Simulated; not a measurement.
# CH₃Ge (doublet): correlated methods under varied settings at twist about Ge1–C2 = 150.0°

Aim: run CH₃Ge (doublet) at one geometry under a spread of methods and options, and see what each costs and gives.

The runs use an electronic-structure code, Gaussian basis; the settings change from run to run.

16 further runs of the same task are left out: 1 for a mislabelled method, 14 that didn't finish, 1 set aside as unsound or not needed.

## Step 1: The system

The geometry derives from a PBE0/def2-TZVP stationary point (not a proven minimum). One half is turned about the bond named; the halves are rigid. No spin-orbit coupling is included. The filled d shell of Ge may be among the frozen orbitals whatever the setting's name suggests; the logs give the count.

5 atoms, charge 0, spin multiplicity 2.

Atoms are counted from 1 here; the program's logs count them from 0.

Bond lengths: Ge1–C2 1.750 Å, Ge1–H3 1.529 Å, Ge1–H4 1.522 Å, C2–H5 1.077 Å. Angles: C2–Ge1–H3 123.1°, C2–Ge1–H4 120.6°, H3–Ge1–H4 116.3°, Ge1–C2–H5 152.0°.

## Step 2: BCCD on ROHF/cc-pVDZ

File in.yaml:

```yaml
crystal:
  periodic: [false, false, false]
  atoms:
    - {symbol: Ge, position_ang: [-0.002903, 0.020041, 0.251615]}
    - {symbol: C, position_ang: [-0.002903, -0.081855, -1.495872]}
    - {symbol: H, position_ang: [-0.002903, 1.347095, 1.010375]}
    - {symbol: H, position_ang: [-0.002903, -1.242217, 1.101708]}
    - {symbol: H, position_ang: [0.249575, -0.573814, -2.420438]}
basis:
  gaussian: {orbitals: cc-pVDZ}
magnetization: {spin_polarized: false, initial_magnetization: 1}
correlation: {method: bccd, electrons: outside_noble_gas}
accuracy: high
scf: {lower_state_search: full}
```

Launch:

```bash
$ dft run in.yaml --threads 1 --pin off --events-out ev --progress --plain --max-ram 2393MiB
```

Standard output (excerpt; [...] marks lines left out):

```text
Functional definition: HF
  name "HF"
  cite "Fock, Z. Phys. 61, 126 (1930) doi:10.1007/BF01340294"
  parent pbe
[...]
1202 factors; integrals over basis functions are off by at most 4.4e-9 eV
[...]
mean field -57546.76349528 eV, -2114.8045518544 hartree, gradient 1.8e-8 eV, S^2 0.750000; 10 other end points of the search recorded, 0 dependent functions left out
[...]
determinant -57546.76349528 eV, -2114.8045518544 hartree, with singles and doubles -57553.49157119 eV, -2115.0518040834 hartree
determinant -57545.31543566 eV, -2114.7513366447 hartree, with singles and doubles -57551.70964828 eV, -2114.9863196244 hartree
determinant -57543.59246560 eV, -2114.6880186628 hartree, with singles and doubles -57549.88445588 eV, -2114.9192450409 hartree
determinant -57546.69717616 eV, -2114.8021146715 hartree, with singles and doubles -57553.48619030 eV, -2115.0516063393 hartree
determinant -57546.69717616 eV, -2114.8021146715 hartree, with singles and doubles -57553.48888992 eV, -2115.0517055485 hartree
determinant -57546.76349528 eV, -2114.8045518544 hartree, with singles and doubles -57553.49384819 eV, -2115.0518877615 hartree
unrestricted determinant -57547.29794371 eV, -2114.8241924718 hartree, S^2 1.2996
15 core orbitals not correlated: weight in the atoms' cores, before any rotation towards them, 0.999 or more for the frozen orbitals, at most 0.001 for the correlated occupied ones
reference -57546.76349528 eV, -2114.8045518544 hartree; 6, 5 occupied and 35, 36 virtual orbitals, 1202 factors
second order -5.68293331 eV of doubles, -0.06567059 eV of singles
cycle   1  -6.71946755 eV  change    1.1e-2 eV  update   1.1e-2
[...]
cycle  32  -6.72084408 eV  change  -5.6e-10 eV  update  6.7e-10
Total energy: -57553.48433937 eV, -2115.0515383189 hartree
```

Wall time 25 s (1 thread of Arm Neoverse V1, shared host).

From the report: correlation -6.7208 eV; largest double amplitude 0.12.

## Step 3: HF/cc-pVDZ

Edit in.yaml of step 2 so:

```diff
@@ -10,5 +10,5 @@
   gaussian: {orbitals: cc-pVDZ}
-magnetization: {spin_polarized: false, initial_magnetization: 1}
-correlation: {method: bccd, electrons: outside_noble_gas}
+magnetization: {spin_polarized: true, initial_magnetization: 1}
+hamiltonian: {xc: hf}
 accuracy: high
-scf: {lower_state_search: full}
+output: {orbitals: {seedname: orbitals}}
```

Launched as before.

Standard output:

```text
Functional definition: HF
  name "HF"
  cite "Fock, Z. Phys. 61, 126 (1930) doi:10.1007/BF01340294"
  parent pbe
  exchange = exact_x
  correlation = 0
1202 factors; integrals over basis functions are off by at most 4.4e-9 eV
mean field evaluation 1: about -57544.8758 eV, gradient 1.5e1 eV
mean field evaluation 2: about -57544.8845 eV, gradient 1.5e1 eV
mean field evaluation 4: about -57546.8227 eV, gradient 2.3e0 eV
mean field evaluation 8: about -57546.8775 eV, gradient 8.3e-1 eV
mean field evaluation 16: about -57547.2979 eV, gradient 1.6e-5 eV
mean field evaluation 32: about -57542.6320 eV, gradient 1.9e1 eV
mean field -57547.29794371 eV, -2114.8241924718 hartree, gradient 4.8e-8 eV, S^2 1.299621; 2 other end points of the search recorded, 0 dependent functions left out
reference -57547.29794371 eV, -2114.8241924718 hartree; 21, 20 occupied and 35, 36 virtual orbitals, 1202 factors
Total energy: -57547.29794371 eV, -2114.8241924718 hartree
```

Run time: 2.4 s. Hardware: 1 thread of Arm Neoverse V1, shared host.

From the report: ⟨S²⟩ of the determinant 1.300 (pure doublet: 0.75). The determinant is far from a pure spin state, so its energy mixes those of several spin states (harmless only where they are near-degenerate, as at dissociation).

## Step 4: CCSDT(Q)/B on UHF/STO-3G

Edit in.yaml of step 3 so:

```diff
@@ -9,6 +9,6 @@
 basis:
-  gaussian: {orbitals: cc-pVDZ}
+  gaussian: {orbitals: STO-3G}
 magnetization: {spin_polarized: true, initial_magnetization: 1}
-hamiltonian: {xc: hf}
-accuracy: high
-output: {orbitals: {seedname: orbitals}}
+hamiltonian: {pseudopotentials: {relativity: scalar}}
+correlation: {method: ccsdt_q_b, electrons: outside_noble_gas}
+output: {forces: true}
```

The command is unchanged.

Standard output (excerpt; [...] marks lines left out):

```text
Functional definition: HF
  name "HF"
  cite "Fock, Z. Phys. 61, 126 (1930) doi:10.1007/BF01340294"
  parent pbe
[...]
363 factors; integrals over basis functions are off by at most 3.6e-8 eV
[...]
mean field -57350.47849865 eV, -2107.5912112748 hartree, gradient 1.8e-6 eV, S^2 1.447763; 6 other end points of the search recorded, 0 dependent functions left out
determinant -57350.47849865 eV, -2107.5912112748 hartree, with singles and doubles -57353.22175145 eV, -2107.6920239558 hartree
determinant -57349.41802146 eV, -2107.5522394570 hartree, with singles and doubles -57353.22958621 eV, -2107.6923118778 hartree
determinant -57347.47842068 eV, -2107.4809604431 hartree, with singles and doubles -57349.37306667 eV, -2107.5505873988 hartree
determinant -57347.28697081 eV, -2107.4739247901 hartree, with singles and doubles -57349.79706674 eV, -2107.5661691141 hartree
[...]
reference -57350.47849865 eV, -2107.5912112748 hartree; 6, 5 occupied and 5, 6 virtual orbitals, 363 factors
second order -1.50661276 eV of doubles, -0.00000000 eV of singles
cycle   1  -1.96371791 eV  change   -4.6e-1 eV  update   7.6e-2
[...]
cycle  26  -2.85836710 eV  change    6.3e-7 eV  update   1.6e-7
perturbative correction -0.00797852 eV, -0.0002932052 hartree
[...]
Total energy: -57353.34484427 eV, -2107.6965475336 hartree
Relativity: scalar
Atom 0 at    -0.002903     0.020041     0.251615 Å, force     0.187307    -0.282803    -1.625230 eV/Å
Atom 1 at    -0.002903    -0.081855    -1.495872 Å, force     0.047660     1.169808     3.884635 eV/Å
Atom 2 at    -0.002903     1.347095     1.010375 Å, force    -0.176833    -1.301527    -0.815372 eV/Å
Atom 3 at    -0.002903    -1.242217     1.101708 Å, force    -0.040801     1.118454    -0.628792 eV/Å
Atom 4 at     0.249575    -0.573814    -2.420438 Å, force    -0.017333    -0.703932    -0.815242 eV/Å
Dipole moment:     0.001253    -0.014076     0.073493 e Å
```

Run time: 8.5 s. Hardware: 1 thread of Arm Neoverse V1, shared host.

From the report: ⟨S²⟩ of the determinant 1.448 (pure doublet: 0.75); correlation -2.8663 eV; T1 0.073; largest double amplitude 0.21. The determinant is far from a pure spin state, so its energy mixes those of several spin states (harmless only where they are near-degenerate, as at dissociation).

## Step 5: CISD/cc-pVDZ

File in.yaml:

```yaml
crystal:
  periodic: [false, false, false]
  atoms:
    - {symbol: Ge, position_ang: [-0.002903, 0.020041, 0.251615]}
    - {symbol: C, position_ang: [-0.002903, -0.081855, -1.495872]}
    - {symbol: H, position_ang: [-0.002903, 1.347095, 1.010375]}
    - {symbol: H, position_ang: [-0.002903, -1.242217, 1.101708]}
    - {symbol: H, position_ang: [0.249575, -0.573814, -2.420438]}
basis:
  gaussian: {orbitals: cc-pVDZ}
magnetization: {spin_polarized: false, initial_magnetization: 1}
correlation: {active_space: {ras: {orbitals: [10, 1, 35], electrons: 21, max_holes: 2, max_particles: 2}, fixed_orbitals: true}}
```

Launched as before.

Standard output:

```text
Functional definition: HF
  name "HF"
  cite "Fock, Z. Phys. 61, 126 (1930) doi:10.1007/BF01340294"
  parent pbe
  exchange = exact_x
  correlation = 0
590 factors; integrals over basis functions are off by at most 1.0e-3 eV
mean field evaluation 1: about -57544.8529 eV, gradient 2.0e1 eV
mean field evaluation 2: about -57544.8550 eV, gradient 2.0e1 eV
mean field evaluation 4: about -57546.7049 eV, gradient 2.8e0 eV
mean field evaluation 8: about -57546.7633 eV, gradient 6.0e-3 eV
mean field evaluation 16: about -57546.7582 eV, gradient 5.3e-1 eV
mean field -57546.76332480 eV, -2114.8045455891 hartree, gradient 2.1e-6 eV, S^2 0.750000; 3 other end points of the search recorded, 0 dependent functions left out
reference -57546.76332480 eV, -2114.8045455891 hartree; 21, 20 occupied and 35, 36 virtual orbitals, 590 factors
state -57553.37466612 eV, -2115.0475079015 hartree
Total energy: -57553.37466612 eV, -2115.0475079015 hartree
```

Wall time 38 s (1 thread of Arm Neoverse V1, shared host).

From the report: 315,046 determinants.

## Step 6: The runs in one table

Where basis and cores are those of an earlier RCCSDT(Q)/cc-pVDZ run (-57553.8020 eV), and the state is the same kind, the miss against it is given.

```csv
level,correlated,functions,energy (eV),from RCCSDT(Q) (meV),time
BCCD on ROHF/cc-pVDZ,outside noble gas,56,-57553.4843,317.7,25 s
HF/cc-pVDZ,,56,-57547.2979,6504.1,2.4 s
CCSDT(Q)/B on UHF/STO-3G (relativity set),outside noble gas,26,-57353.3448,,8.5 s
CISD/cc-pVDZ,valence,56,-57553.3747,,38 s
```

## Step 7: Outcome

```
quantity               value
    runs                   4
quickest   HF/cc-pVDZ, 2.4 s
 slowest  CISD/cc-pVDZ, 38 s
```

What this shows: Total energies in different bases, with other cores or another treatment of relativity can't be set against each other. CISD/cc-pVDZ took 16 times as long as HF/cc-pVDZ; the jobs differ in more than the method. Hartree-Fock, CASSCF and CASCI lack dynamic correlation by design.
